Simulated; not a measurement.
**C₄H₇F₃: inputs that go wrong**

3 inputs were typed for C₄H₇F₃. Each is run as it stands; the log then has to tell whether the result can be used.

Method: the settings change from run to run; program: unnamed code, Gaussian basis.

## Step 1: The geometry

An earlier PBE0-D4 in a triple-zeta def2 set relaxation fixed the geometry.

14 atoms, charge 0, spin multiplicity 1.

Atoms are counted from 1 here; the program's logs count them from 0.

Bond lengths: C1–C2 1.520 Å, C1–H8 1.092 Å, C1–H9 1.091 Å, C1–H10 1.092 Å, C2–C3 1.512 Å, C2–H11 1.093 Å, C2–H12 1.094 Å, C3–F4 1.385 Å, C3–C5 1.516 Å, C3–H13 1.095 Å, C5–F6 1.357 Å, C5–F7 1.352 Å, C5–H14 1.094 Å. Angles: C2–C1–H8 111.9°, C2–C1–H9 110.4°, C2–C1–H10 111.2°, H8–C1–H9 107.2°, H8–C1–H10 108.3°, H9–C1–H10 107.8°, C1–C2–C3 114.5°, C1–C2–H11 110.7°, C1–C2–H12 110.1°, C3–C2–H11 107.8°, C3–C2–H12 106.8°, H11–C2–H12 106.6°, C2–C3–F4 110.0°, C2–C3–C5 114.3°, C2–C3–H13 110.8°, F4–C3–C5 106.3°, F4–C3–H13 107.5°, C5–C3–H13 107.7° and more.

## Step 2: Attempt 1

File in.yaml:

```yaml
crystal:
  periodic: [false, false, false]
  atoms:
    - {symbol: C, position_ang: [0.305622, -1.602897, -0.233387]}
    - {symbol: C, position_ang: [-0.754954, -0.539146, -0.468326]}
    - {symbol: C, position_ang: [-0.607717, 0.694587, 0.393221]}
    - {symbol: F, position_ang: [-0.728682, 0.354574, 1.730301]}
    - {symbol: C, position_ang: [0.727469, 1.398964, 0.252322]}
    - {symbol: F, position_ang: [0.954768, 1.672430, -1.057501]}
    - {symbol: F, position_ang: [0.697186, 2.576451, 0.916714]}
    - {symbol: H, position_ang: [1.295824, -1.268269, -0.551061]}
    - {symbol: H, position_ang: [0.071732, -2.504265, -0.802162]}
    - {symbol: H, position_ang: [0.359523, -1.879183, 0.821370]}
    - {symbol: H, position_ang: [-0.755642, -0.218561, -1.513647]}
    - {symbol: H, position_ang: [-1.748771, -0.948363, -0.265698]}
    - {symbol: H, position_ang: [-1.393352, 1.423275, 0.165462]}
    - {symbol: H, position_ang: [1.564094, 0.811204, 0.641191]}
basis:
  gaussian: {orbitals: "6-31G*", fitting: {mean_field: cc-pVTZ-jkfit}}
total_charge: -1
magnetization: {spin_polarized: true, initial_magnetization: 1}
hamiltonian: {xc: {name: HF}}
correlation: {method: mp2, frozen_orbitals: {C: 0}}
```

Command:

```bash
> dft run in.yaml --threads 4 --pin off --events-out ev --progress --plain --max-ram 11315MiB
```

Output:

```text
Functional definition: HF
  name "HF"
  cite "Fock, Z. Phys. 61, 126 (1930) doi:10.1007/BF01340294"
  parent pbe
  exchange = exact_x
  correlation = 0
Error: "frozen_orbitals" has no count for F
```

It took 0.05 s on 4 threads of Arm Neoverse V2, shared host.

Diagnosis: The program refused the input. Frozen orbitals are typed for one element alone, and the program wants a count for each. It also asks for charge -1 and multiplicity 2, another species or state than the molecule above. To mend it, leave frozen_orbitals out, or give every element a count that its core really has, and set charge and spin to those of the species named.

## Step 3: Attempt 2

File in.yaml:

```yaml
crystal:
  periodic: [false, false, false]
  atoms:
    - {symbol: C, position_ang: [0.213936, -1.122028, -0.140032]}
    - {symbol: C, position_ang: [-0.528468, -0.323488, -0.327828]}
    - {symbol: C, position_ang: [-0.364630, 0.416752, 0.275255]}
    - {symbol: F, position_ang: [-0.510077, 0.248202, 1.038181]}
    - {symbol: C, position_ang: [0.509229, 0.979275, 0.176625]}
    - {symbol: F, position_ang: [0.668338, 1.170701, -0.740251]}
    - {symbol: F, position_ang: [0.418311, 1.545870, 0.550028]}
    - {symbol: H, position_ang: [0.777494, -0.760961, -0.330637]}
    - {symbol: H, position_ang: [0.050213, -1.752986, -0.481297]}
    - {symbol: H, position_ang: [0.251666, -1.127510, 0.492822]}
    - {symbol: H, position_ang: [-0.528950, -0.131136, -1.059553]}
    - {symbol: H, position_ang: [-1.049263, -0.569018, -0.185988]}
    - {symbol: H, position_ang: [-0.836011, 0.996293, 0.115823]}
    - {symbol: H, position_ang: [0.938456, 0.567843, 0.448834]}
basis:
  gaussian: {orbitals: aug-cc-pVTZ}
hamiltonian: {xc: {name: HF}}
scf: {lower_state_search: full}
output: {forces: true}
```

The command is unchanged.

Output, shortened:

```text
Functional definition: HF
  name "HF"
  cite "Fock, Z. Phys. 61, 126 (1930) doi:10.1007/BF01340294"
  parent pbe
[...]
2112 factors; their error is unknown
[...]
mean field -12168.90104590 eV, -447.1988650596 hartree, gradient 2.7e-5 eV, S^2 0.000000; 0 other end points of the search recorded, 0 dependent functions left out
[...]
reference -12168.90104590 eV, -447.1988650596 hartree; 29, 29 occupied and 454, 454 virtual orbitals, 2112 factors
Total energy: -12168.90104590 eV, -447.1988650596 hartree
Atom 0 at     0.213936    -1.122028    -0.140032 Å, force    -7.083627   -17.671592   -33.503744 eV/Å
Atom 1 at    -0.528468    -0.323488    -0.327828 Å, force    36.440844    -9.975638   -53.117815 eV/Å
Atom 2 at    -0.364630     0.416752     0.275255 Å, force     5.572815    35.715983  -112.414203 eV/Å
Atom 3 at    -0.510077     0.248202     1.038181 Å, force   -36.205903   -41.564977   190.770043 eV/Å
Atom 4 at     0.509229     0.979275     0.176625 Å, force    34.361975  -225.307602  -153.784532 eV/Å
Atom 5 at     0.668338     1.170701    -0.740251 Å, force    21.054138    11.648893   -86.999211 eV/Å
Atom 6 at     0.418311     1.545870     0.550028 Å, force   -36.628781   312.769599   210.907350 eV/Å
Atom 7 at     0.777494    -0.760961    -0.330637 Å, force    39.888781    18.707763   -13.824794 eV/Å
Atom 8 at     0.050213    -1.752986    -0.481297 Å, force    -6.402138   -31.387692   -16.048728 eV/Å
Atom 9 at     0.251666    -1.127510     0.492822 Å, force     5.277602    -5.229009    68.238029 eV/Å
Atom 10 at    -0.528950    -0.131136    -1.059553 Å, force    -1.346053     7.171904   -29.988832 eV/Å
Atom 11 at    -1.049263    -0.569018    -0.185988 Å, force   -79.514489   -35.498346    19.035052 eV/Å
Atom 12 at    -0.836011     0.996293     0.115823 Å, force   -21.116922    24.826140   -12.493894 eV/Å
Atom 13 at     0.938456     0.567843     0.448834 Å, force    45.701758   -44.205425    23.225278 eV/Å
Dipole moment:    -0.018647    -0.016722     0.116547 e Å
```

Wall time 25 s (4 threads of Arm Neoverse V2, shared host); peak memory 3.1 GiB.

Diagnosis: The run converged, but a converged run isn't a right one. The geometry is squeezed well below its size. The shortest distance is 0.59 Å (C2–H12), against 1.09 Å in the relaxed molecule. Its energy is no property of the relaxed molecule. Fix: use the relaxed coordinates.

## Step 4: Attempt 3

File in.yaml:

```yaml
crystal:
  periodic: [false, false, false]
  atoms:
    - {symbol: C, position_ang: [0.305622, -1.602897, -0.233387]}
    - {symbol: C, position_ang: [-0.754954, -0.539146, -0.468326]}
    - {symbol: C, position_ang: [-0.607717, 0.694587, 0.393221]}
    - {symbol: F, position_ang: [-0.728682, 0.354574, 1.730301]}
    - {symbol: C, position_ang: [0.727469, 1.398964, 0.252322]}
    - {symbol: F, position_ang: [0.954768, 1.672430, -1.057501]}
    - {symbol: F, position_ang: [0.697186, 2.576451, 0.916714]}
    - {symbol: H, position_ang: [1.295824, -1.268269, -0.551061]}
    - {symbol: H, position_ang: [0.071732, -2.504265, -0.802162]}
    - {symbol: H, position_ang: [0.359523, -1.879183, 0.821370]}
    - {symbol: H, position_ang: [-0.755642, -0.218561, -1.513647]}
    - {symbol: H, position_ang: [-1.748771, -0.948363, -0.265698]}
    - {symbol: H, position_ang: [-1.393352, 1.423275, 0.165462]}
    - {symbol: H, position_ang: [1.564094, 0.811204, 0.641191]}
basis:
  gaussian: {orbitals: aug-pcseg-2}
hamiltonian: {xc: {name: PBE0}, dispersion: d2}
```

Same command.

Output:

```text
Error: YAML parse error: error: line 20 column 45: hamiltonian.dispersion: `d2` is not `none`, `rvv10`, `d3bj`, `d3bjatm`, `d4` or a map `{method: …, s8: …, a1: …, a2_bohr: …}` (numbers without units, a2 in bohr) or `{method: …, functional: …}`
  --> <input>:20:45
   |
18 | basis:
19 |   gaussian: {orbitals: aug-pcseg-2}
20 | hamiltonian: {xc: {name: PBE0}, dispersion: d2}
   |                                             ^ hamiltonian.dispersion: `d2` is not `none`, `rvv10`, `d3bj`, `d3bjatm`, `d4` or a map `{method: …, s8: …, a1: …, a2_bohr: …}` (numbers without units, a2 in bohr) or `{method: …, functional: …}`
```

Wall time 0.05 s (4 threads of Arm Neoverse V2, shared host).

**Diagnosis.** The program refused the input. d2 isn't among the dispersion terms that the program offers. To mend it, name d3bj, d3bjatm, d4 or rvv10, or leave the key out.

## Step 5: Summary

| attempt | level | ended | cause | time |
| --- | --- | --- | --- | --- |
| 1 | MP2/6-31G* | refused | frozen orbitals are typed for one element alone, and the program wants a count for each | 0.05 s |
| 2 | HF/aug-cc-pVTZ | converged | the geometry is squeezed well below its size | 25 s |
| 3 | PBE0/aug-pcseg-2 | refused | d2 isn't among the dispersion terms that the program offers | 0.05 s |

2 refused, 1 converged. A refusal costs next to no computing time. The dangerous case is the input that converges on a wrong geometry, charge, spin, basis or grid: often only a look at the input shows it.
